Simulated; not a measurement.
Program: an electronic-structure code.

Input file:

```yaml
crystal:
  lattice:
    - [5.47, 0.0, 0.0]
    - [-2.735, 4.737159, 0.0]
    - [0.0, 0.0, 8.92]
  atoms:
    - { symbol: Na, position: [0.3323384, 0.65010332, 0.55171914] }
    - { symbol: Na, position: [0.79710101, 0.42724583, 0.08155148] }
    - { symbol: Be, position: [0.05839967, 0.06670215, -0.00602232] }
    - { symbol: Be, position: [0.06798532, 0.08034014, 0.50359243] }
    - { symbol: Be, position: [0.18868124, 0.8550978, 0.26431667] }
    - { symbol: Be, position: [0.36971571, 0.21318126, 0.75928318] }
    - { symbol: Be, position: [0.23087716, 0.3751171, 0.24264945] }
    - { symbol: Be, position: [0.868105, 0.20210637, 0.74088667] }
    - { symbol: Be, position: [0.75328367, 0.92414287, 0.23648608] }
    - { symbol: Be, position: [0.92498645, 0.71576193, 0.75025797] }
    - { symbol: Sb, position: [0.41171536, 0.76982191, -0.07204898] }
    - { symbol: Sb, position: [0.71238549, 0.39553915, 0.44442309] }
    - { symbol: O, position: [0.06996488, 0.0790844, 0.31985355] }
    - { symbol: O, position: [0.04547322, 0.04886388, 0.8019766] }
    - { symbol: O, position: [0.56165156, 0.54333163, 0.27875089] }
    - { symbol: O, position: [0.08640646, 0.5762928, 0.79036158] }
    - { symbol: O, position: [0.56423914, 0.06090235, 0.30829518] }
    - { symbol: O, position: [0.58205044, 0.5584324, 0.79274424] }
    - { symbol: O, position: [0.08270515, 0.54506989, 0.33762821] }
    - { symbol: O, position: [0.58054402, 0.10022862, 0.80298572] }
    - { symbol: O, position: [0.21682779, 0.88517176, 0.05991386] }
    - { symbol: O, position: [0.3418376, 0.18590199, 0.55770284] }
    - { symbol: O, position: [0.18178154, 0.38574796, 0.06418704] }
    - { symbol: O, position: [0.90243952, 0.26241743, 0.58352276] }
    - { symbol: O, position: [0.75379138, 0.91285218, 0.07044163] }
    - { symbol: O, position: [0.87842931, 0.75683292, 0.56818412] }
basis:
  ecutwfc: 420.0
kpoints:
  mp_grid: { grid: [2, 2, 1] }
hamiltonian:
  xc: pbe
scf:
  occupations: { method: fermi_dirac, width: 0.05 }
  lower_state_search: "off"
  max_iter: 69
md:
  timestep: 1
  n_steps: 25
  ensemble: nve
  temperature: 1950.0
  initial_velocities: maxwell_boltzmann
  seed: 247239
  temperature_schedule: [{ n_steps: 10, end_temperature: 100.0 }]
```

Command:

```bash
$ dft run input.yaml --threads 1 --pin off --max-ram 3072MiB --backend cpu --events-out ev --progress --plain --runs-dir out
```

Problem. What happens when this is run?

Solution. The program refused the input.

```
Error: invalid value for `md.temperature_schedule`: only applies to ensemble: nvt_langevin, nvt_nose_hoover or npt_langevin, whose set-point it moves — drop it or switch ensemble
```

The PBE dynamics run behind this (26 atoms in its input) lasted 0.06 s of wall time on one thread of AMD EPYC 9R45 (Zen 5), with a peak memory of 0.12 GiB. The host was shared, so the time is rough. The program was a development build.
